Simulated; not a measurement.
# WAuS4: from a guess to a relaxed structure, part 3 of 3

The task: take a trial cell of WAuS4 to zero force and stress.

DFT PBE, scalar-relativistic, plane waves, PAW.

## 5. Final relaxation

The end of the coarse run is made exact in the group found at a tolerance of 0.06 Å and reduced to its primitive cell.

Input file input.yaml:

```yaml
crystal:
  lattice:
    - [4.3715147392, 0.0, 0.0]
    - [-2.1857573696, 3.7858428171, 0.0]
    - [0.0, 0.0, 5.9619969783]
  atoms:
    - { symbol: W, position: [0.0, 0.0, 0.5] }
    - { symbol: S, position: [0.3333333333, 0.6666666667, 0.6977403872] }
    - { symbol: S, position: [0.3333333333, 0.6666666667, 0.3022596128] }
    - { symbol: S, position: [0.6666666667, 0.3333333333, 0.6977403872] }
    - { symbol: S, position: [0.6666666667, 0.3333333333, 0.3022596128] }
    - { symbol: Au, position: [0.0, 0.0, 0.0] }
basis:
  ecutwfc: 420
kpoints:
  mp_grid: { grid: [12, 12, 6] }
hamiltonian:
  xc: pbe
scf:
  occupations: { method: gaussian, width: 0.1 }
output:
  forces: true
  stress: true
  eigenvalues: true
relax:
  adjacent_minimum: "off"
  f_tol: 0.01
  max_steps: 80
  cell: { stress_tol: 0.05 }
```

Launch:

```console
$ dft run input.yaml --threads 1 --pin off --max-ram 2048MiB --backend cpu --events-out ev --progress --plain --runs-dir out
```

Output:

```text
Warning: RAYON_NUM_THREADS=1 ignored (pool sized by the plan → 1); use --threads N
Engine: dft, x86_64-unknown-linux-gnu
Pseudopotentials: kind: paw
Pseudopotential: W, paw, valence charge 14, recommended cutoff 420 eV (normal), W.paw
Pseudopotential: S, paw, valence charge 6, recommended cutoff 420 eV (normal), S.paw
Pseudopotential: Au, paw, valence charge 19, recommended cutoff 420 eV (normal), Au.paw
Functional definition: PBE
  parameter kappa = 0.804
  parameter beta = 0.06672455060314922
  exchange = pbe_x(kappa = kappa, mu = beta*pi^2/3)
  correlation = pbe_c(beta = beta)
Crystal: 6 atoms, lattice volume = 98.670 Å³
Basis set: ecut = 420 eV, 1945 PW (Γ), exchange–correlation on 60×60×80 points (8 copies of the dense FFT grid, shifted against one another)
Bands: 35, of which v1, the nominal top of the filled ones, is band 29 counted from 1 (28 counted from 0)
Symmetry: 24 space group operations
Space group: P6/mmm (ITA 191), of the structure as read, at distance tolerance 4.6e-5 Å
k-points: 76 of 864
Non-local potential: W, projectors of the file, l = 0: 3, l = 1: 2, l = 2: 2, l = 3: 1
Non-local potential: S, projectors of the file, l = 0: 2, l = 1: 2, l = 2: 2
Non-local potential: Au, projectors of the file, l = 0: 3, l = 1: 2, l = 2: 2, l = 3: 1
PAW form: soft (Blöchl's): semilocal exchange-correlation on the pseudo side does not see the compensation charge
PAW one-centre angular grid: W, 590 points (default); XC on 64 Gauss nodes
PAW one-centre angular grid: S, 110 points (default); XC on 64 Gauss nodes
PAW one-centre angular grid: Au, 590 points (default); XC on 64 Gauss nodes
Initial density: superposition of atomic densities (neutral atoms: chi_scale 0, normalization atom), corrected by the library's trained network
Initial wavefunctions: pseudopotential atomic-orbital guess
Functional: x = pbe(κ = 0.804, μ = 0.2195149727645171), c = pbe(β = 0.06672455060314922)
SCF iter   1: F=—  HF=-27137.589854 eV  |F-HF|=—  |Δ(HF+E_count)|=         —  Δρ=7.57e-3  dr2=5.16e-2  ethr=1.77e-3  ⟨swp⟩=6.1  Hψ=10876  notcnv=0
preconditioner: auto → Kerker (q_TF=auto, 2.490 Å⁻¹)  [metal: Δε(μ)=0.022 eV  Ē_g=7.580 eV  σ=0.100 eV  W_gap=0.12  n_scr=22 (ndim 8)  ℏωp=23.9 eV  f_vac=0.000  D(μ)=3.37/eV (n_scr^D=22)]
SCF iter   2: F=—  HF=-27137.582751 eV  |F-HF|=—  |Δ(HF+E_count)|=   7.10e-3  Δρ=4.19e-3  dr2=1.78e-2  ethr=9.05e-5  ⟨swp⟩=1.0  Hψ=3270  notcnv=0
SCF iter   3: F=—  HF=-27137.580221 eV  |F-HF|=—  |Δ(HF+E_count)|=   2.53e-3  Δρ=5.97e-4  dr2=2.67e-4  ethr=3.13e-5  ⟨swp⟩=2.1  Hψ=4556  notcnv=0
SCF iter   4: F=—  HF=-27137.580233 eV  |F-HF|=—  |Δ(HF+E_count)|=   1.20e-5  Δρ=1.78e-4  dr2=4.58e-5  ethr=4.69e-7  ⟨swp⟩=2.0  Hψ=4532  notcnv=0
SCF iter   5: F=—  HF=-27137.580158 eV  |F-HF|=—  |Δ(HF+E_count)|=   7.48e-5  Δρ=4.04e-5  dr2=2.17e-6  ethr=8.03e-8  ⟨swp⟩=2.5  Hψ=4281  notcnv=0
SCF iter   6: F=—  HF=-27137.580159 eV  |F-HF|=—  |Δ(HF+E_count)|=   4.87e-7  Δρ=1.44e-5  dr2=3.17e-7  ethr=3.81e-9  ⟨swp⟩=2.0  Hψ=3618  notcnv=0
SCF iter   7: F=-27137.580159 eV  HF=-27137.580159 eV  |F-HF|=1.54e-8  |Δ(HF+E_count)|=   7.02e-8  Δρ=4.18e-6  dr2=4.39e-8  ethr=1.75e-10  ⟨swp⟩=8.3  Hψ=11000  notcnv=0
SCF 1 converged in 7 iterations: F = -27137.580159 eV  dr2 = 4.39e-8
relax step   1: F+E_penalty+E_count = -27137.58015876 eV  Δ(F+E_penalty+E_count) = +0.000e0 eV  max|allowed force component| = 5.272e-2 eV/Å  Δτ_max = 0.0000 Å  P = +0.119 GPa  Ω = 98.670 Å³  (7 SCF iters, dr2 threshold 1.00e-7 eV, accepted)
Crystal: 6 atoms, lattice volume = 98.762 Å³
Initial density: handed on by an earlier stage of this run
Initial wavefunctions: those handed on with the density
iter 1 solved again at ethr=5.34e-7 eV; its pass at ethr=3.10e-3 eV (dr2=3.04e-4 eV) is discarded
SCF iter   1: F=—  HF=-27137.581385 eV  |F-HF|=—  |Δ(HF+E_count)|=         —  Δρ=3.59e-4  dr2=2.41e-4  ethr=5.34e-7  ⟨swp⟩=3.0  Hψ=13138  notcnv=0
preconditioner: auto → Kerker (q_TF=auto, 2.489 Å⁻¹)  [metal: Δε(μ)=0.008 eV  Ē_g=7.544 eV  σ=0.100 eV  W_gap=0.05  n_scr=22 (ndim 8)  ℏωp=23.9 eV  f_vac=0.000  D(μ)=3.72/eV (n_scr^D=22)]
SCF iter   2: F=—  HF=-27137.581296 eV  |F-HF|=—  |Δ(HF+E_count)|=   8.91e-5  Δρ=2.04e-4  dr2=8.66e-5  ethr=4.22e-7  ⟨swp⟩=1.0  Hψ=2660  notcnv=0
SCF iter   3: F=—  HF=-27137.581278 eV  |F-HF|=—  |Δ(HF+E_count)|=   1.77e-5  Δρ=3.41e-5  dr2=1.66e-6  ethr=1.52e-7  ⟨swp⟩=2.1  Hψ=3710  notcnv=0
iter 4 did not close the SCF: its close was put off for the readings that it lacked (scf_convergence_deferred on its scf_iter line)
SCF iter   4: F=-27137.581278 eV  HF=-27137.581278 eV  |F-HF|=7.97e-9  |Δ(HF+E_count)|=   2.41e-7  Δρ=5.78e-6  dr2=3.78e-8  ethr=2.91e-9  ⟨swp⟩=2.2  Hψ=4090  notcnv=0
iter 5 did not close the SCF: its close was put off for the readings that it lacked (scf_convergence_deferred on its scf_iter line)
SCF iter   5: F=-27137.581278 eV  HF=-27137.581278 eV  |F-HF|=2.40e-10  |Δ(HF+E_count)|=   5.85e-9  Δρ=1.67e-6  dr2=2.50e-9  ethr=6.63e-11  ⟨swp⟩=2.1  Hψ=4139  notcnv=0
SCF iter   6: F=-27137.581278 eV  HF=-27137.581278 eV  |F-HF|=4.37e-11  |Δ(HF+E_count)|=  7.49e-10  Δρ=4.09e-7  dr2=1.47e-10  ethr=4.38e-12  ⟨swp⟩=1.1  Hψ=7167  notcnv=0
SCF 2 converged in 6 iterations: F = -27137.581278 eV  dr2 = 1.47e-10
relax step   2: F+E_penalty+E_count = -27137.58127794 eV  Δ(F+E_penalty+E_count) = -1.119e-3 eV  max|allowed force component| = 4.292e-2 eV/Å  Δτ_max = 0.0004 Å  P = -0.020 GPa  Ω = 98.762 Å³  energy of the carried Pulay correction = -1.526e-5 eV  (6 SCF iters, dr2 threshold 6.00e-7 eV, accepted)
Crystal: 6 atoms, lattice volume = 98.918 Å³
iter 1 solved again at ethr=5.80e-7 eV; its pass at ethr=3.10e-3 eV (dr2=3.31e-4 eV) is discarded
SCF iter   1: F=—  HF=-27137.581868 eV  |F-HF|=—  |Δ(HF+E_count)|=         —  Δρ=3.99e-4  dr2=3.09e-4  ethr=5.80e-7  ⟨swp⟩=2.2  Hψ=11153  notcnv=0
preconditioner: auto → Kerker (q_TF=auto, 2.489 Å⁻¹)  [metal: Δε(μ)=0.015 eV  Ē_g=7.548 eV  σ=0.100 eV  W_gap=0.08  n_scr=22 (ndim 8)  ℏωp=23.9 eV  f_vac=0.000  D(μ)=3.93/eV (n_scr^D=22)]
SCF iter   2: F=—  HF=-27137.581833 eV  |F-HF|=—  |Δ(HF+E_count)|=   3.48e-5  Δρ=2.19e-4  dr2=1.02e-4  ethr=5.42e-7  ⟨swp⟩=1.0  Hψ=2660  notcnv=0
SCF iter   3: F=—  HF=-27137.581737 eV  |F-HF|=—  |Δ(HF+E_count)|=   9.63e-5  Δρ=4.69e-5  dr2=7.78e-6  ethr=1.78e-7  ⟨swp⟩=2.0  Hψ=3247  notcnv=0
SCF iter   4: F=—  HF=-27137.581735 eV  |F-HF|=—  |Δ(HF+E_count)|=   1.85e-6  Δρ=1.99e-5  dr2=5.52e-7  ethr=1.36e-8  ⟨swp⟩=2.1  Hψ=3271  notcnv=0
iter 5 did not close the SCF: its close was put off for the readings that it lacked (scf_convergence_deferred on its scf_iter line)
SCF iter   5: F=-27137.581735 eV  HF=-27137.581735 eV  |F-HF|=1.74e-8  |Δ(HF+E_count)|=   9.13e-8  Δρ=4.29e-6  dr2=3.38e-8  ethr=9.69e-10  ⟨swp⟩=2.0  Hψ=3914  notcnv=0
SCF iter   6: F=-27137.581735 eV  HF=-27137.581735 eV  |F-HF|=3.71e-9  |Δ(HF+E_count)|=   1.28e-9  Δρ=1.49e-6  dr2=6.14e-9  ethr=5.93e-11  ⟨swp⟩=2.0  Hψ=8065  notcnv=0
SCF 3 converged in 6 iterations: F = -27137.581735 eV  dr2 = 6.14e-9
relax step   3: F+E_penalty+E_count = -27137.58173470 eV  Δ(F+E_penalty+E_count) = -4.568e-4 eV  max|allowed force component| = 1.614e-2 eV/Å  Δτ_max = 0.0040 Å  P = -0.067 GPa  Ω = 98.918 Å³  energy of the carried Pulay correction = -4.138e-5 eV  (6 SCF iters, dr2 threshold 1.36e-7 eV, accepted)
Crystal: 6 atoms, lattice volume = 98.876 Å³
iter 1 solved again at ethr=2.06e-7 eV; its pass at ethr=3.10e-3 eV (dr2=1.18e-4 eV) is discarded
SCF iter   1: F=—  HF=-27137.581899 eV  |F-HF|=—  |Δ(HF+E_count)|=         —  Δρ=2.40e-4  dr2=1.12e-4  ethr=2.06e-7  ⟨swp⟩=2.0  Hψ=11400  notcnv=0
preconditioner: auto → Kerker (q_TF=auto, 2.489 Å⁻¹)  [metal: Δε(μ)=0.006 eV  Ē_g=7.554 eV  σ=0.100 eV  W_gap=0.04  n_scr=22 (ndim 8)  ℏωp=23.9 eV  f_vac=0.000  D(μ)=4.02/eV (n_scr^D=34)]
SCF iter   2: F=—  HF=-27137.581895 eV  |F-HF|=—  |Δ(HF+E_count)|=   4.24e-6  Δρ=1.34e-4  dr2=3.70e-5  ethr=1.97e-7  ⟨swp⟩=1.0  Hψ=2660  notcnv=0
SCF iter   3: F=—  HF=-27137.581812 eV  |F-HF|=—  |Δ(HF+E_count)|=   8.37e-5  Δρ=1.62e-5  dr2=5.74e-7  ethr=6.49e-8  ⟨swp⟩=1.3  Hψ=2710  notcnv=0
iter 4 did not close the SCF: its close was put off for the readings that it lacked (scf_convergence_deferred on its scf_iter line)
SCF iter   4: F=-27137.581811 eV  HF=-27137.581811 eV  |F-HF|=2.36e-8  |Δ(HF+E_count)|=   2.15e-7  Δρ=5.91e-6  dr2=4.34e-8  ethr=1.01e-9  ⟨swp⟩=2.0  Hψ=3651  notcnv=0
iter 5 did not close the SCF: its close was put off for the readings that it lacked (scf_convergence_deferred on its scf_iter line)
SCF iter   5: F=-27137.581811 eV  HF=-27137.581811 eV  |F-HF|=5.00e-9  |Δ(HF+E_count)|=   8.64e-9  Δρ=1.88e-6  dr2=6.37e-9  ethr=7.61e-11  ⟨swp⟩=2.0  Hψ=4825  notcnv=0
SCF iter   6: F=-27137.581811 eV  HF=-27137.581811 eV  |F-HF|=8.00e-11  |Δ(HF+E_count)|=  3.06e-10  Δρ=3.67e-7  dr2=1.90e-10  ethr=1.12e-11  ⟨swp⟩=2.1  Hψ=7834  notcnv=0
SCF 4 converged in 6 iterations: F = -27137.581811 eV  dr2 = 1.90e-10
relax step   4: F+E_penalty+E_count = -27137.58181137 eV  Δ(F+E_penalty+E_count) = -7.667e-5 eV  max|allowed force component| = 1.527e-4 eV/Å  Δτ_max = 0.0017 Å  P = +0.036 GPa  Ω = 98.876 Å³  energy of the carried Pulay correction = -3.442e-5 eV  (6 SCF iters, dr2 threshold 4.48e-8 eV, accepted)
Initial wavefunctions: pseudopotential atomic-orbital guess (no wavefunctions were taken with the density)
iter 1 solved again at ethr=1.01e-7 eV; its pass at ethr=3.10e-3 eV (dr2=5.76e-5 eV) is discarded
SCF iter   1: F=—  HF=-27137.581919 eV  |F-HF|=—  |Δ(HF+E_count)|=         —  Δρ=2.91e-5  dr2=2.62e-8  ethr=1.01e-7  ⟨swp⟩=3.4  Hψ=18440  notcnv=0
preconditioner: auto → Kerker (q_TF=auto, 2.489 Å⁻¹)  [metal: Δε(μ)=0.008 eV  Ē_g=7.555 eV  σ=0.100 eV  W_gap=0.05  n_scr=22 (ndim 8)  ℏωp=23.9 eV  f_vac=0.000  D(μ)=4.01/eV (n_scr^D=34)]
SCF iter   2: F=—  HF=-27137.581852 eV  |F-HF|=—  |Δ(HF+E_count)|=   6.75e-5  Δρ=1.48e-5  dr2=7.28e-9  ethr=4.60e-11  ⟨swp⟩=3.0  Hψ=5903  notcnv=0
SCF iter   3: F=—  HF=-27137.581853 eV  |F-HF|=—  |Δ(HF+E_count)|=   9.99e-7  Δρ=3.41e-6  dr2=4.08e-10  ethr=1.28e-11  ⟨swp⟩=2.0  Hψ=4295  notcnv=0
iter 4 did not close the SCF: its close was put off for the readings that it lacked (scf_convergence_deferred on its scf_iter line)
SCF iter   4: F=-27137.581853 eV  HF=-27137.581853 eV  |F-HF|=7.28e-12  |Δ(HF+E_count)|=   5.57e-8  Δρ=1.12e-7  dr2=8.31e-12  ethr=1.00e-12  ⟨swp⟩=2.2  Hψ=4242  notcnv=0
iter 5 did not close the SCF: its close was put off for the readings that it lacked (scf_convergence_deferred on its scf_iter line)
SCF iter   5: F=-27137.581853 eV  HF=-27137.581853 eV  |F-HF|=0.00e0  |Δ(HF+E_count)|=  3.64e-12  Δρ=2.47e-8  dr2=1.24e-12  ethr=1.00e-12  ⟨swp⟩=1.0  Hψ=2660  notcnv=0
iter 6 did not close the SCF: its close was put off for the readings that it lacked (scf_convergence_deferred on its scf_iter line)
SCF iter   6: F=-27137.581853 eV  HF=-27137.581853 eV  |F-HF|=7.28e-12  |Δ(HF+E_count)|=  1.09e-11  Δρ=1.17e-8  dr2=1.92e-13  ethr=1.00e-12  ⟨swp⟩=1.0  Hψ=2660  notcnv=0
iter 7 did not close the SCF: its close was put off for the readings that it lacked (scf_convergence_deferred on its scf_iter line)
SCF iter   7: F=-27137.581853 eV  HF=-27137.581853 eV  |F-HF|=3.64e-12  |Δ(HF+E_count)|=  7.28e-12  Δρ=5.06e-9  dr2=2.68e-14  ethr=1.00e-12  ⟨swp⟩=1.0  Hψ=2660  notcnv=0
SCF iter   8: F=-27137.581853 eV  HF=-27137.581853 eV  |F-HF|=0.00e0  |Δ(HF+E_count)|=  3.64e-12  Δρ=1.10e-9  dr2=1.20e-15  ethr=1.00e-12  ⟨swp⟩=1.0  Hψ=5624  notcnv=0
SCF 5 converged in 8 iterations: F = -27137.581853 eV  dr2 = 1.20e-15
relax step   5: F+E_penalty+E_count = -27137.58185275 eV  Δ(F+E_penalty+E_count) = -4.138e-5 eV  max|allowed force component| = 1.473e-4 eV/Å  Δτ_max = 0.0000 Å  P = +0.036 GPa  Ω = 98.876 Å³  stress off target by 3.62e-2 GPa  SCF on the basis re-selected at this cell (its energy is not comparable with the rows above)  (8 SCF iters)
basis re-selected at this cell: Δ(F+E_penalty+E_count) = -4.138e-5 eV, ΔP = +0.000 GPa vs the last step (what re-selecting the basis moved, of the pressure what is left beyond the Pulay correction that the steps carried, after the strain that the cell walked since its last selection, with what the two solves' SCF thresholds leave and, on support functions, any second-order correction that the steps lacked; it is no measure of the basis error at this ecutwfc). This SCF's stress stands 3.62e-2 GPa from its target on what of the cell is left free (relax.cell.stress_tol is 5.00e-2 GPa) and its largest allowed force component is 1.47e-4 eV/Å (relax.f_tol is 1.00e-2 eV/Å): within both
SCF converged after 8 iterations
Free energy (F): -27137.581853 eV
Harris-Foulkes:  -27137.581853 eV  (|F-HF|=0.00e0)
Internal energy: -27137.561814 eV  (E = F + TS)
E sigma→0 (E₀):  -27137.571833 eV
Entropy (-TS):   -0.020039 eV (-3.340 meV/atom)
Fermi energy:    13.552025 eV
--- Per-component energies (eV) ---
  E_band       = -407.055615
  E_kinetic    = 1479.165521
  E_local      = -3694.935717  (includes V_loc(G=0)·N_el)
  E_nonlocal   = 193.734886
  E_hartree    = 1492.085497
  E_xc         = -880.967708
  E_vxc        = -860.965049  (∫ρ·V_xc dr)
  E_paw        = -20670.713351  (= ΣΔE_a)
  E_vpaw       = -508.227645  (= ΣTr[D̂ρ^β])
  E_aug_tail   = 0.001394  (compensation charges beyond the density's cutoff)
  E_ewald      = -5055.932335
  E_smearing   = -0.020039  (= −TS)
  E_closure    = -0.000000  (closes the sum)
  Σ components = -27137.581853   (vs F -27137.581853, Δ=0.00e0)
--- Forces (eV/Å), atoms counted from 1 ---
  atom   1  W      0.00000000    -0.00000000     0.00000000
  atom   2  S     -0.00000000    -0.00000000     0.00014735
  atom   3  S      0.00000000    -0.00000000    -0.00014735
  atom   4  S     -0.00000000     0.00000000     0.00014735
  atom   5  S     -0.00000000     0.00000000    -0.00014735
  atom   6  Au    -0.00000000     0.00000000     0.00000000
  max |Σ_I F_I| component: 6.48e-17 eV/Å
--- Stress (GPa, compression-positive) ---
        0.036156       0.000000       0.000000
       -0.000000       0.036156       0.000000
        0.000000       0.000000       0.036078
  P = ⅓ Tr σ = 0.0361 GPa (0.361 kbar)
--- Band table (eV; the first three rows and the last of 76) ---
  k-point 0: bands = ["-91.1795", "-61.6037", "-42.7293", "-42.6012", "-42.6012", "-25.9187", "-25.9187", "-25.5149", "-4.2712", "-1.3426", "0.7000", "3.6546", "4.9732", "5.5477", "5.5477", "8.4513", "8.4513", "8.7525", "8.7525", "8.9716", "9.7248", "10.2199", "10.2199", "10.3399", "10.3399", "11.7103", "11.7103", "12.7913", "13.0106", "14.3464", "14.3464", "15.2963", "16.0505", "17.0696", "17.0696"]
  k-point 1: bands = ["-91.1795", "-61.6037", "-42.7292", "-42.6012", "-42.6012", "-25.9187", "-25.9187", "-25.5153", "-4.2458", "-1.4242", "0.7146", "3.6033", "5.2425", "5.5767", "5.5767", "8.2924", "8.2924", "8.8197", "8.8197", "9.1044", "9.8803", "10.2227", "10.2227", "10.3931", "10.3931", "11.5468", "11.7473", "11.7473", "13.5894", "14.3278", "14.3278", "15.1615", "15.7477", "16.6090", "16.9237"]
  k-point 2: bands = ["-91.1795", "-61.6037", "-42.7291", "-42.6012", "-42.6012", "-25.9187", "-25.9187", "-25.5162", "-4.1920", "-1.5840", "0.7449", "3.5026", "5.6395", "5.6395", "5.9003", "8.0231", "8.0231", "8.9924", "8.9924", "9.2898", "9.9603", "9.9603", "10.2205", "10.3497", "10.6898", "10.6898", "11.8119", "11.8119", "13.1011", "14.2877", "14.2877", "15.1506", "15.2884", "16.2760", "16.6913"]
  k-point 75: bands = ["-91.1795", "-61.6036", "-42.7291", "-42.6015", "-42.6015", "-25.9265", "-25.9265", "-25.5147", "-2.2012", "-2.2012", "0.0987", "0.0987", "4.3604", "6.2813", "7.5610", "7.5610", "9.5028", "9.5028", "9.6882", "9.6882", "10.0592", "10.8629", "10.8629", "11.0738", "11.0738", "11.7853", "12.3424", "12.3424", "13.1423", "13.8891", "13.8891", "14.3361", "14.5984", "15.4864", "15.4864"]
--- Relaxed structure (4 steps of the walk, 4 accepted, 1 SCFs on fresh bases) ---
  F+E_penalty+E_count = -27137.58185275 eV   max|allowed force component| = 1.473e-4 eV/Å   (the final SCF, on the basis selected at the relaxed cell)
  cell:  # Å, volume = 98.8762 Å³
    - [4.382696917182431, -3.8868912767041446e-33, -1.0931881715730407e-33]
    - [-2.1913484585912153, 3.795526867367729, -4.001346419123946e-34]
    - [-1.4909213315109907e-33, -1.4909213315109907e-33, 5.943989995375355]
  atoms:
    - { symbol: W, position: [-1.995679836995788e-34, 1.7487213557496125e-35, 0.5] }
    - { symbol: S, position: [0.33333333333333337, 0.6666666666666667, 0.696843747941376] }
    - { symbol: S, position: [0.33333333333333337, 0.6666666666666667, 0.30315625205862395] }
    - { symbol: S, position: [0.6666666666666667, 0.33333333333333337, 0.696843747941376] }
    - { symbol: S, position: [0.6666666666666667, 0.33333333333333337, 0.30315625205862395] }
    - { symbol: Au, position: [-1.0931914189119512e-34, 1.8547044682192815e-35, 6.0617394721472056e-21] }
```

Wall time 24 s (1 thread of AMD EPYC 9R45 (Zen 5), shared host); peak memory 0.58 GiB.

Relaxation path:

```
step  E - E(step 1) (eV/cell)  largest force component (eV/Å)  pressure (GPa)  volume (Å³)
   1                   0.0000                          0.0527            0.12        98.67
   2                  -0.0011                          0.0429           -0.02        98.76
   3                  -0.0016                          0.0161           -0.07        98.92
   4                  -0.0017                          0.0002            0.04        98.88
   5                  -0.0017                          0.0001            0.04        98.88
```

Step 1 is the start. Step 5 repeats the geometry before it on a plane-wave basis chosen anew for that cell, so its energy need not be comparable with the rows above.

|  | before | after | change |
| --- | --- | --- | --- |
| a (Å) | 4.372 | 4.383 | +0.3 % |
| b (Å) | 4.372 | 4.383 | +0.3 % |
| c (Å) | 5.962 | 5.944 | -0.3 % |
| volume (Å³/atom) | 16.45 | 16.48 | +0.2 % |
| shortest distance (Å) | 2.358 | 2.340 | -0.8 % |
| space group (0.01 Å) | P6/mmm | P6/mmm | same |

The run keeps the 24 symmetry operations of the start, so it could not have lowered the symmetry.

## 6. Results

This closing draws on all 3 parts. Changes of volume or cell count from the first structure of part 1.

```
                              quantity                                                                       value
symmetry at the end (tolerance 0.05 Å)                                                space group P6/mmm (No. 191)
                     conventional cell  a = 4.383 Å, b = 4.383 Å, c = 5.944 Å, α = 90.00°, β = 90.00°, γ = 120.00°
                                volume                                                               16.48 Å³/atom
              energy over the elements                                                               +0.80 eV/atom
                       gap on the mesh                                                                none (metal)
```

In words: The space group P6/mmm (No. 191) is kept, and the volume per atom shrinks by 11.8 % from the first guess. The formation energy is positive, so the separate elements lie lower. No finished test with a distortion of lower symmetry is shown, so the end may be a saddle point. Spin-orbit coupling is left out for Au, W. Spin polarisation is off in the runs that give these values; a magnetic solution could lie lower.
